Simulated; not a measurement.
# Te2Mo: field gradients as cell or settings change, part 3 of 4

More tests of how the quadrupolar parameters of Te2Mo respond to changes of cell, atoms or settings. The cell is an entry of the Crystallography Open Database (COD). Its positions were relaxed in an earlier run. Planned: z stretched by -3 %, ions relaxed; z stretched by -2 %, ions relaxed; z stretched by -1 %, ions relaxed; z stretched by +1 %, ions relaxed.

DFT, PBE, plane-wave PAW, default files, scalar-relativistic, frozen cores.

### 4 Z stretched by -1 %, ions relaxed

The input, input.yaml:

```yaml
crystal:
  lattice:
    - [6.33, 0.0, 0.0]
    - [0.0, 3.469, 0.0]
    - [-0.9467947088, 0.0, 13.6893475558]
  atoms:
    - { symbol: Te, position: [0.5570523051, 0.75, 0.3504186834] }
    - { symbol: Te, position: [0.4429476949, 0.25, 0.6495813166] }
    - { symbol: Te, position: [0.5876770725, 0.25, 0.1042268267] }
    - { symbol: Te, position: [0.4123229275, 0.75, 0.8957731733] }
    - { symbol: Te, position: [0.0968144949, 0.75, 0.1499660938] }
    - { symbol: Te, position: [0.9031855051, 0.25, 0.8500339062] }
    - { symbol: Te, position: [0.0548087618, 0.25, 0.3954756197] }
    - { symbol: Te, position: [0.9451912382, 0.75, 0.6045243803] }
    - { symbol: Mo, position: [0.3207161047, 0.75, 0.5067318476] }
    - { symbol: Mo, position: [0.6792838953, 0.25, 0.4932681524] }
    - { symbol: Mo, position: [0.1813708632, 0.25, 0.0076732685] }
    - { symbol: Mo, position: [0.8186291368, 0.75, 0.9923267315] }
kpoints:
  mp_grid: { grid: [7, 13, 4] }
scf:
  occupations: { method: fermi_dirac, width: 0.05 }
hamiltonian:
  xc: pbe
  pseudopotentials: { kind: paw, frozen_core: stored }
output:
  forces: true
  stress: true
  populations: true
  efg: { quadrupole_moments_barn: { Mo: -0.022 } }
relax:
  f_tol: 0.02
  max_steps: 60
```

The run is started by

```
> dft run input.yaml --threads 4 --pin off --max-ram 8192MiB --backend cpu --events-out ev --progress --plain --runs-dir out
```

The program printed:

```text
Warning: output.stress: scf.convergence.dr2_threshold = 1e-7 eV (the SCF's general default) is looser than the 1.2e-9 eV advised for a printed stress (1e-10 eV for each atom of the cell: 12). What an SCF threshold leaves in a stress goes as its square root, and in the free energy as the threshold itself, and one threshold admits the most on a small cell: of the crystals measured, under no hybrid functional and no lock of the moments, on runs that ended without the residual-converged pass, on stresses that held no estimate of that error, the worst erred by over 100 MPa in a component at 1e-7 eV an atom and by under 5 at 1e-10. Every solve of this run answers to scf.convergence.dr2_threshold, and the tensor of one is reported: a single SCF on the reported geometry and on this run's grids (its basis.xc_grid and basis.ecutrho_ratio typed), with scf.convergence.dr2_threshold at 1.2e-9 eV or tighter, prints it and tightens no other solve. Else set scf.convergence.dr2_threshold to 1.2e-9 eV or tighter. The threshold is an SCF's pass mark: one that does not reach it within its budget of iterations ends unconverged, or closes short of it on a stop that the run arms, and scf.convergence.dr2_threshold's page says what that costs each kind of run
Warning: RAYON_NUM_THREADS=4 ignored (pool sized by the plan → 4); use --threads N
Mo, Te: output.efg is read without spin–orbit coupling, which moves field gradients at and beside such atoms by some per cent and up to a factor of two; PAW files take it under magnetization.noncollinear and magnetization.spin_orbit
Engine: dft, x86_64-unknown-linux-gnu
Pseudopotentials: kind: paw
Pseudopotential: Te, paw, valence charge 16, recommended cutoff 420 eV (normal), Te.paw
Pseudopotential: Mo, paw, valence charge 14, recommended cutoff 420 eV (normal), Mo.paw
Functional definition: PBE
  parameter kappa = 0.804
  parameter beta = 0.06672455060314922
  exchange = pbe_x(kappa = kappa, mu = beta*pi^2/3)
  correlation = pbe_c(beta = beta)
Crystal: 12 atoms, lattice volume = 300.601 Å³
Basis set: ecut = 420 eV, 5883 PW (Γ), exchange–correlation on 90×48×192 points (8 copies of the dense FFT grid, shifted against one another)
Bands: 111, of which v1, the nominal top of the filled ones, is band 92 counted from 1 (91 counted from 0)
Symmetry: 4 space group operations
Space group: P21/m (ITA 11), of the structure as read, at distance tolerance 6.7e-5 Å
k-points: 105 of 364
Non-local potential: Te, projectors of the file, l = 0: 2, l = 1: 2, l = 2: 2, l = 3: 2
Non-local potential: Mo, projectors of the file, l = 0: 3, l = 1: 2, l = 2: 2, l = 3: 1
PAW form: soft (Blöchl's): semilocal exchange-correlation on the pseudo side does not see the compensation charge
PAW one-centre angular grid: Te, 590 points (default); XC on 64 Gauss nodes
PAW one-centre angular grid: Mo, 590 points (default); XC on 64 Gauss nodes
Initial density: superposition of atomic densities (neutral atoms: chi_scale 0, normalization atom), corrected by the library's trained network
Initial wavefunctions: pseudopotential atomic-orbital guess
Functional: x = pbe(κ = 0.804, μ = 0.2195149727645171), c = pbe(β = 0.06672455060314922)
SCF iter   1: F=—  HF=-75666.572937 eV  |F-HF|=—  |Δ(HF+E_count)|=         —  Δρ=4.46e-3  dr2=6.11e-2  ethr=1.77e-3  ⟨swp⟩=6.0  Hψ=42557  notcnv=0  defer=133
preconditioner: auto → LDOS  [metal: Δε(μ)=0.014 eV  Ē_g=7.270 eV  σ=0.050 eV  W_gap=0.07  n_scr=82 (ndim 8)  ℏωp=18.2 eV  f_vac=0.025  D(μ)=3.76/eV (n_scr^D=16)  β→1.0]
SCF iter   2: F=—  HF=-75666.595751 eV  |F-HF|=—  |Δ(HF+E_count)|=   2.28e-2  Δρ=2.97e-3  dr2=1.05e-1  ethr=3.32e-5  ⟨swp⟩=2.1  Hψ=18394  notcnv=0  defer=763
SCF iter   3: F=—  HF=-75666.585868 eV  |F-HF|=—  |Δ(HF+E_count)|=   9.88e-3  Δρ=1.03e-3  dr2=1.11e-2  ethr=3.32e-5  ⟨swp⟩=2.0  Hψ=15021  notcnv=0  defer=763
SCF iter   4: F=—  HF=-75666.584662 eV  |F-HF|=—  |Δ(HF+E_count)|=   1.21e-3  Δρ=1.89e-4  dr2=3.10e-4  ethr=6.03e-6  ⟨swp⟩=2.0  Hψ=12899  notcnv=0  defer=763
SCF iter   5: F=—  HF=-75666.584671 eV  |F-HF|=—  |Δ(HF+E_count)|=   9.43e-6  Δρ=4.05e-5  dr2=1.23e-5  ethr=1.68e-7  ⟨swp⟩=2.0  Hψ=14346  notcnv=0  defer=745
SCF iter   6: F=-75666.584669 eV  HF=-75666.584669 eV  |F-HF|=1.12e-7  |Δ(HF+E_count)|=   2.03e-6  Δρ=1.01e-5  dr2=4.48e-7  ethr=5.43e-9  ⟨swp⟩=4.3  Hψ=34343  notcnv=0
SCF 1 converged in 6 iterations: F = -75666.584669 eV  dr2 = 4.48e-7
relax step   1: F+E_penalty+E_count = -75666.58466894 eV  Δ(F+E_penalty+E_count) = +0.000e0 eV  max|allowed force component| = 2.572e-1 eV/Å  Δτ_max = 0.0000 Å  (6 SCF iters, dr2 threshold 1.00e-5 eV, accepted)
Initial density: handed on by an earlier stage of this run
Initial wavefunctions: those handed on with the density
iter 1 solved again at ethr=6.36e-5 eV; its pass at ethr=3.10e-3 eV (dr2=1.17e-1 eV) is discarded
SCF iter   1: F=—  HF=-75666.547553 eV  |F-HF|=—  |Δ(HF+E_count)|=         —  Δρ=3.97e-3  dr2=1.13e-1  ethr=6.36e-5  ⟨swp⟩=1.5  Hψ=33827  notcnv=0  defer=723
preconditioner: auto → LDOS  [metal: Δε(μ)=0.010 eV  Ē_g=7.158 eV  σ=0.050 eV  W_gap=0.05  n_scr=82 (ndim 8)  ℏωp=18.2 eV  f_vac=0.017  D(μ)=3.95/eV (n_scr^D=16)  β→1.0]
SCF iter   2: F=—  HF=-75666.555912 eV  |F-HF|=—  |Δ(HF+E_count)|=   8.36e-3  Δρ=4.58e-3  dr2=1.92e-1  ethr=6.15e-5  ⟨swp⟩=2.2  Hψ=15175  notcnv=0  defer=723
SCF iter   3: F=—  HF=-75666.534763 eV  |F-HF|=—  |Δ(HF+E_count)|=   2.11e-2  Δρ=4.53e-4  dr2=1.32e-3  ethr=6.15e-5  ⟨swp⟩=2.0  Hψ=14760  notcnv=0  defer=723
SCF iter   4: F=—  HF=-75666.534748 eV  |F-HF|=—  |Δ(HF+E_count)|=   1.50e-5  Δρ=1.49e-4  dr2=1.32e-4  ethr=7.20e-7  ⟨swp⟩=2.0  Hψ=14752  notcnv=0  defer=727
SCF iter   5: F=-75666.534729 eV  HF=-75666.534731 eV  |F-HF|=1.30e-6  |Δ(HF+E_count)|=   1.74e-5  Δρ=3.40e-5  dr2=3.16e-6  ethr=2.25e-9  ⟨swp⟩=3.1  Hψ=45419  notcnv=0
SCF 2 converged in 5 iterations: F = -75666.534729 eV  dr2 = 3.16e-6
relax step   2: F+E_penalty+E_count = -75666.53472942 eV  Δ(F+E_penalty+E_count) = +4.994e-2 eV  max|allowed force component| = 5.388e-1 eV/Å  Δτ_max = 0.0573 Å  (5 SCF iters, dr2 threshold 4.13e-6 eV, rejected (line search))
SCF iter   1: F=—  HF=-75666.601799 eV  |F-HF|=—  |Δ(HF+E_count)|=         —  Δρ=2.76e-3  dr2=5.32e-2  ethr=3.04e-4  ⟨swp⟩=4.1  Hψ=21764  notcnv=0  defer=724
preconditioner: auto → LDOS  [metal: Δε(μ)=0.004 eV  Ē_g=7.213 eV  σ=0.050 eV  W_gap=0.02  n_scr=82 (ndim 8)  ℏωp=18.2 eV  f_vac=0.023  D(μ)=3.90/eV (n_scr^D=16)  β→1.0]
SCF iter   2: F=—  HF=-75666.605065 eV  |F-HF|=—  |Δ(HF+E_count)|=   3.27e-3  Δρ=3.06e-3  dr2=8.19e-2  ethr=2.89e-5  ⟨swp⟩=2.1  Hψ=16859  notcnv=0  defer=740
SCF iter   3: F=—  HF=-75666.595876 eV  |F-HF|=—  |Δ(HF+E_count)|=   9.19e-3  Δρ=5.56e-4  dr2=3.43e-3  ethr=2.89e-5  ⟨swp⟩=2.0  Hψ=14844  notcnv=0  defer=740
SCF iter   4: F=—  HF=-75666.595485 eV  |F-HF|=—  |Δ(HF+E_count)|=   3.92e-4  Δρ=1.31e-4  dr2=9.74e-5  ethr=1.86e-6  ⟨swp⟩=2.0  Hψ=13684  notcnv=0  defer=740
SCF iter   5: F=—  HF=-75666.595535 eV  |F-HF|=—  |Δ(HF+E_count)|=   4.96e-5  Δρ=2.08e-5  dr2=1.76e-6  ethr=5.30e-8  ⟨swp⟩=2.0  Hψ=16941  notcnv=0  defer=740
SCF iter   6: F=—  HF=-75666.595534 eV  |F-HF|=—  |Δ(HF+E_count)|=   1.11e-7  Δρ=7.04e-6  dr2=2.60e-7  ethr=9.54e-10  ⟨swp⟩=2.0  Hψ=19855  notcnv=0  defer=740
SCF iter   7: F=-75666.595534 eV  HF=-75666.595534 eV  |F-HF|=3.55e-9  |Δ(HF+E_count)|=   2.01e-8  Δρ=2.26e-6  dr2=1.81e-8  ethr=5.43e-11  ⟨swp⟩=5.0  Hψ=37983  notcnv=0
SCF 3 converged in 7 iterations: F = -75666.595534 eV  dr2 = 1.81e-8
relax step   3: F+E_penalty+E_count = -75666.59553444 eV  Δ(F+E_penalty+E_count) = -1.087e-2 eV  max|allowed force component| = 1.484e-2 eV/Å  Δτ_max = 0.0201 Å  (7 SCF iters, accepted)
NSCF: frozen V_eff on 105 k-points
the band table was solved once a step of the walk had ended and its energy, with any forces and stress, was formed, with the checks that follow a solve (52980 applications of the Hamiltonian). They found nothing against the state; the energy, forces and stress were not computed again (output.eigenvalues in the input reference)
SCF converged after 7 iterations
Free energy (F): -75666.595534 eV
Harris-Foulkes:  -75666.595534 eV  (|F-HF|=3.55e-9)
Internal energy: -75666.562870 eV  (E = F + TS)
E sigma→0 (E₀):  -75666.579202 eV
Entropy (-TS):   -0.032664 eV (-2.722 meV/atom)
Fermi energy:    12.734225 eV
--- Per-component energies (eV) ---
  E_band       = -2297.645421
  E_kinetic    = 3217.398385
  E_local      = -14808.686344  (includes V_loc(G=0)·N_el)
  E_nonlocal   = -1906.731925
  E_hartree    = 8287.023153
  E_xc         = -1731.667581
  E_vxc        = -1754.022862  (∫ρ·V_xc dr)
  E_paw        = -50107.012242  (= ΣΔE_a)
  E_vpaw       = -3619.653896  (= ΣTr[D̂ρ^β])
  E_aug_tail   = -0.001236  (compensation charges beyond the density's cutoff)
  E_ewald      = -18616.885080
  E_smearing   = -0.032664  (= −TS)
  E_closure    = -0.000000  (closes the sum)
  Σ components = -75666.595534   (vs F -75666.595534, Δ=0.00e0)
--- Forces (eV/Å), atoms counted from 1 ---
  atom   1  Te     0.00327254    -0.00000000     0.01461964
  atom   2  Te    -0.00327254     0.00000000    -0.01461964
  atom   3  Te     0.00060242    -0.00000000    -0.00311423
  atom   4  Te    -0.00060242     0.00000000     0.00311423
  atom   5  Te    -0.00070053     0.00000000    -0.01484095
  atom   6  Te     0.00070053    -0.00000000     0.01484095
  atom   7  Te    -0.00018476    -0.00000000     0.00071959
  atom   8  Te     0.00018476     0.00000000    -0.00071959
  atom   9  Mo    -0.00412242    -0.00000000     0.00718369
  atom  10  Mo     0.00412242     0.00000000    -0.00718369
  atom  11  Mo     0.00398238     0.00000000     0.00345604
  atom  12  Mo    -0.00398238    -0.00000000    -0.00345604
  max |Σ_I F_I| component: 1.30e-18 eV/Å
--- Stress (GPa, compression-positive) ---
        2.616755      -0.000000       0.052218
       -0.000000       2.529081      -0.000000
        0.052217      -0.000000       2.123187
  P = ⅓ Tr σ = 2.4230 GPa (24.230 kbar)
--- PAW observables at the nuclei: V_zz in 10²¹ V/m², potentials from the cell's mean, atoms counted from 1 ---
  atom   1  Te V_zz =   -13.732854   η = 0.8051   by run symmetry: allowed
            electrostatic potential = -8651.671320 V   contact ρ = none
  atom   2  Te V_zz =   -13.732854   η = 0.8051   by run symmetry: allowed
            electrostatic potential = -8651.671320 V   contact ρ = none
  atom   3  Te V_zz =   +19.350831   η = 0.5419   by run symmetry: allowed
            electrostatic potential = -8651.767004 V   contact ρ = none
  atom   4  Te V_zz =   +19.350831   η = 0.5419   by run symmetry: allowed
            electrostatic potential = -8651.767004 V   contact ρ = none
  atom   5  Te V_zz =   -14.319907   η = 0.6816   by run symmetry: allowed
            electrostatic potential = -8651.700777 V   contact ρ = none
  atom   6  Te V_zz =   -14.319907   η = 0.6816   by run symmetry: allowed
            electrostatic potential = -8651.700777 V   contact ρ = none
  atom   7  Te V_zz =   +18.827663   η = 0.5133   by run symmetry: allowed
            electrostatic potential = -8651.733993 V   contact ρ = none
  atom   8  Te V_zz =   +18.827663   η = 0.5133   by run symmetry: allowed
            electrostatic potential = -8651.733993 V   contact ρ = none
  atom   9  Mo V_zz =    -6.186133   η = 0.8657   by run symmetry: allowed   C_q = +3.2908 MHz
            electrostatic potential = -6354.268458 V   contact ρ = none
  atom  10  Mo V_zz =    -6.186133   η = 0.8657   by run symmetry: allowed   C_q = +3.2908 MHz
            electrostatic potential = -6354.268458 V   contact ρ = none
  atom  11  Mo V_zz =    -6.341576   η = 0.8608   by run symmetry: allowed   C_q = +3.3734 MHz
            electrostatic potential = -6354.288514 V   contact ρ = none
  atom  12  Mo V_zz =    -6.341576   η = 0.8608   by run symmetry: allowed   C_q = +3.3734 MHz
            electrostatic potential = -6354.288514 V   contact ρ = none
--- Band table (eV; the first three rows and the last of 105) ---
  k-point 0: bands = ["-48.4023", "-48.3802", "-48.3393", "-48.3177", "-24.3764", "-24.3698", "-24.3601", "-24.3601", "-24.3485", "-24.3416", "-24.3355", "-24.3307", "-24.3302", "-24.3298", "-24.3201", "-24.3073", "-24.3070", "-24.3013", "-24.3011", "-24.2992", "-24.2924", "-24.2828", "-24.2794", "-24.2786", "-24.2725", "-24.2703", "-24.2642", "-24.2625", "-24.2518", "-24.2478", "-24.2393", "-24.2342", "-24.2326", "-24.2270", "-24.2060", "-24.1984", "-24.1938", "-24.1909", "-24.1838", "-24.1794", "-24.1651", "-24.1571", "-24.1503", "-24.1457", "-22.6564", "-22.6339", "-22.5587", "-22.5411", "-22.5369", "-22.5191", "-22.3869", "-22.3814", "-22.3661", "-22.3578", "-22.2236", "-22.2007", "-0.5502", "-0.1836", "0.3446", "0.9429", "1.3057", "1.5272", "1.5282", "1.8178", "6.7146", "6.8541", "7.0638", "7.5408", "8.0426", "8.2424", "8.3934", "8.5584", "9.1124", "10.0865", "10.0935", "10.1854", "10.1997", "10.2263", "10.3712", "10.6360", "10.8819", "10.8996", "11.2255", "11.4443", "11.7096", "11.9441", "12.0756", "12.2028", "12.2408", "12.5638", "12.8257", "12.8653", "13.1817", "13.4517", "13.6105", "13.7160", "13.7319", "14.4071", "14.6981", "14.7135", "14.9439", "15.3598", "15.5798", "15.6543", "15.7570", "15.9580", "16.0758", "16.2716", "17.2205", "17.3710", "17.7450"]
  k-point 1: bands = ["-48.4023", "-48.3802", "-48.3393", "-48.3177", "-24.3764", "-24.3698", "-24.3601", "-24.3601", "-24.3485", "-24.3416", "-24.3355", "-24.3307", "-24.3302", "-24.3298", "-24.3201", "-24.3073", "-24.3070", "-24.3013", "-24.3011", "-24.2992", "-24.2924", "-24.2828", "-24.2794", "-24.2786", "-24.2725", "-24.2703", "-24.2642", "-24.2625", "-24.2518", "-24.2478", "-24.2393", "-24.2342", "-24.2326", "-24.2270", "-24.2060", "-24.1984", "-24.1938", "-24.1909", "-24.1838", "-24.1794", "-24.1651", "-24.1571", "-24.1503", "-24.1457", "-22.6564", "-22.6339", "-22.5587", "-22.5411", "-22.5369", "-22.5191", "-22.3869", "-22.3814", "-22.3661", "-22.3578", "-22.2236", "-22.2007", "-0.5151", "-0.2716", "0.4657", "0.8759", "1.3116", "1.4052", "1.6568", "1.8021", "6.7499", "6.9621", "7.0032", "7.5995", "7.8301", "7.9748", "8.4639", "8.8113", "9.2234", "10.1014", "10.1068", "10.1823", "10.1895", "10.2236", "10.2468", "10.6844", "10.8089", "10.9497", "11.2270", "11.3909", "11.7567", "11.9652", "12.0315", "12.0662", "12.4509", "12.5915", "12.7762", "12.8384", "13.1864", "13.3689", "13.6228", "13.7059", "13.9053", "14.4488", "14.6327", "14.7250", "14.8956", "15.0408", "15.6689", "15.8269", "15.8382", "15.9605", "16.0281", "16.1796", "17.2565", "17.5724", "17.7199"]
  k-point 2: bands = ["-48.4023", "-48.3802", "-48.3393", "-48.3177", "-24.3764", "-24.3698", "-24.3601", "-24.3601", "-24.3485", "-24.3416", "-24.3355", "-24.3306", "-24.3302", "-24.3298", "-24.3201", "-24.3073", "-24.3070", "-24.3013", "-24.3011", "-24.2992", "-24.2924", "-24.2828", "-24.2794", "-24.2786", "-24.2725", "-24.2703", "-24.2642", "-24.2625", "-24.2518", "-24.2478", "-24.2393", "-24.2342", "-24.2326", "-24.2270", "-24.2060", "-24.1984", "-24.1938", "-24.1909", "-24.1838", "-24.1794", "-24.1651", "-24.1571", "-24.1503", "-24.1457", "-22.6564", "-22.6339", "-22.5587", "-22.5411", "-22.5369", "-22.5191", "-22.3869", "-22.3814", "-22.3661", "-22.3578", "-22.2236", "-22.2007", "-0.4278", "-0.3995", "0.6768", "0.7041", "1.3334", "1.3403", "1.7438", "1.7572", "6.8274", "6.8796", "7.2892", "7.3297", "7.7376", "7.8817", "8.5423", "8.7987", "9.6063", "9.7635", "10.1325", "10.1542", "10.1928", "10.2199", "10.4522", "10.4985", "10.8308", "10.9981", "11.2197", "11.3363", "11.8509", "11.8960", "11.9930", "12.0503", "12.6662", "12.6680", "12.6798", "12.7148", "13.1953", "13.3044", "13.6397", "13.6914", "14.1474", "14.3889", "14.6609", "14.7272", "14.7999", "14.8005", "15.8688", "15.8731", "15.9241", "15.9598", "15.9856", "15.9937", "17.4003", "17.5453", "17.8030"]
  k-point 104: bands = ["-48.3690", "-48.3614", "-48.3471", "-48.3396", "-24.3734", "-24.3729", "-24.3484", "-24.3474", "-24.3436", "-24.3429", "-24.3421", "-24.3410", "-24.3210", "-24.3200", "-24.3140", "-24.3131", "-24.3127", "-24.3115", "-24.3022", "-24.3011", "-24.2852", "-24.2837", "-24.2737", "-24.2732", "-24.2720", "-24.2713", "-24.2574", "-24.2570", "-24.2431", "-24.2423", "-24.2409", "-24.2396", "-24.2264", "-24.2261", "-24.2078", "-24.2064", "-24.1943", "-24.1934", "-24.1803", "-24.1796", "-24.1608", "-24.1597", "-24.1466", "-24.1459", "-22.6871", "-22.6854", "-22.6648", "-22.6631", "-22.4688", "-22.4595", "-22.4470", "-22.4379", "-22.2929", "-22.2732", "-22.2701", "-22.2504", "1.5433", "1.6146", "1.6870", "1.7119", "1.8522", "1.9465", "2.0498", "2.0907", "6.7156", "6.7719", "6.8909", "6.9299", "7.6055", "7.7247", "7.8063", "7.9406", "9.0008", "9.0187", "9.1925", "9.3265", "9.8500", "9.8975", "10.0577", "10.0849", "10.2635", "10.2881", "10.5006", "10.5352", "10.7074", "10.7850", "10.8571", "10.9187", "11.5532", "11.5854", "11.6374", "11.6925", "13.5837", "13.6423", "13.7602", "13.7930", "14.2433", "14.3573", "14.4095", "14.5402", "14.7660", "14.8234", "14.9207", "15.0457", "15.7350", "15.9635", "16.0234", "16.0698", "16.9327", "17.0832", "17.3037"]
--- Relaxed structure (3 steps of the walk, 2 accepted, 0 SCFs on fresh bases) ---
  F+E_penalty+E_count = -75666.59553444 eV   max|allowed force component| = 1.484e-2 eV/Å
  atoms:
    - { symbol: Te, position: [0.5567741975551784, 0.7499999999999999, 0.34901489486783727] }
    - { symbol: Te, position: [0.4432258024448216, 0.24999999999999994, 0.6509851051321626] }
    - { symbol: Te, position: [0.5878864838301225, 0.24999999999999994, 0.10480482010067513] }
    - { symbol: Te, position: [0.41211351616987746, 0.7499999999999999, 0.8951951798993247] }
    - { symbol: Te, position: [0.09654357085989403, 0.7499999999999999, 0.15141355534626064] }
    - { symbol: Te, position: [0.9034564291401058, 0.24999999999999994, 0.8485864446537391] }
    - { symbol: Te, position: [0.05460665770206177, 0.24999999999999994, 0.394851712398898] }
    - { symbol: Te, position: [0.945393342297938, 0.7499999999999999, 0.605148287601102] }
    - { symbol: Mo, position: [0.32073017711229257, 0.7499999999999999, 0.5067519192627744] }
    - { symbol: Mo, position: [0.6792698228877073, 0.24999999999999994, 0.4932480807372255] }
    - { symbol: Mo, position: [0.18139606083485546, 0.24999999999999994, 0.007833296020897988] }
    - { symbol: Mo, position: [0.8186039391651443, 0.7499999999999999, 0.9921667039791018] }
--- Löwdin populations: 12 sites ---
  site symbol       q [e]
     0     Te     15.8651
     1     Te     15.8651
     2     Te     15.9312
     3     Te     15.9312
     4     Te     15.8601
     5     Te     15.8601
     6     Te     15.9273
     7     Te     15.9273
     8     Mo     14.0182
     9     Mo     14.0182
    10     Mo     14.0198
    11     Mo     14.0198
  spilling = 0.004112 (of n_electrons = 184.000000)
```

Run time: 95 s. Hardware: 4 threads of Intel Xeon 6975P-C (Granite Rapids), shared host; peak memory 3 GiB.

The steps of the relaxation:

```
        step  energy change (eV)  largest force component (eV/Å)
           1              0.0000                           0.257
2 (rejected)              0.0499                           0.539
           3             -0.0109                           0.015
```

Atom 6 and its like (Te) moved farthest, 0.020 Å; the mean move was 0.010 Å.

State: no gap over 0.1 eV on the mesh, largest force 0.015 eV/Å, pressure 2.4 GPa.

What changed since step 2 (V_zz in 10²¹ V/m²):

```
site   atoms  V_zz, step 2  V_zz, step 4  η, step 2  η, step 4
 Te1    1, 2        -12.73        -13.73       0.85       0.81
 Te3    3, 4         17.92         19.35       0.43       0.54
 Te5    5, 6        -13.49        -14.32       0.68       0.68
 Te7    7, 8         17.02         18.83       0.35       0.51
 Mo9   9, 10         -6.05         -6.19       0.88       0.87
Mo11  11, 12         -6.27         -6.34       0.86       0.86
```

The sizes of the gradients above 0.15 moved by 7 % in the median, 11 % at the site that moves most (small gradients counted from 0.15; Te7, 17.02 to 18.83). With rigid cores the core electrons don't respond to the crystal's field.

(Continued in part 4 of 4.)
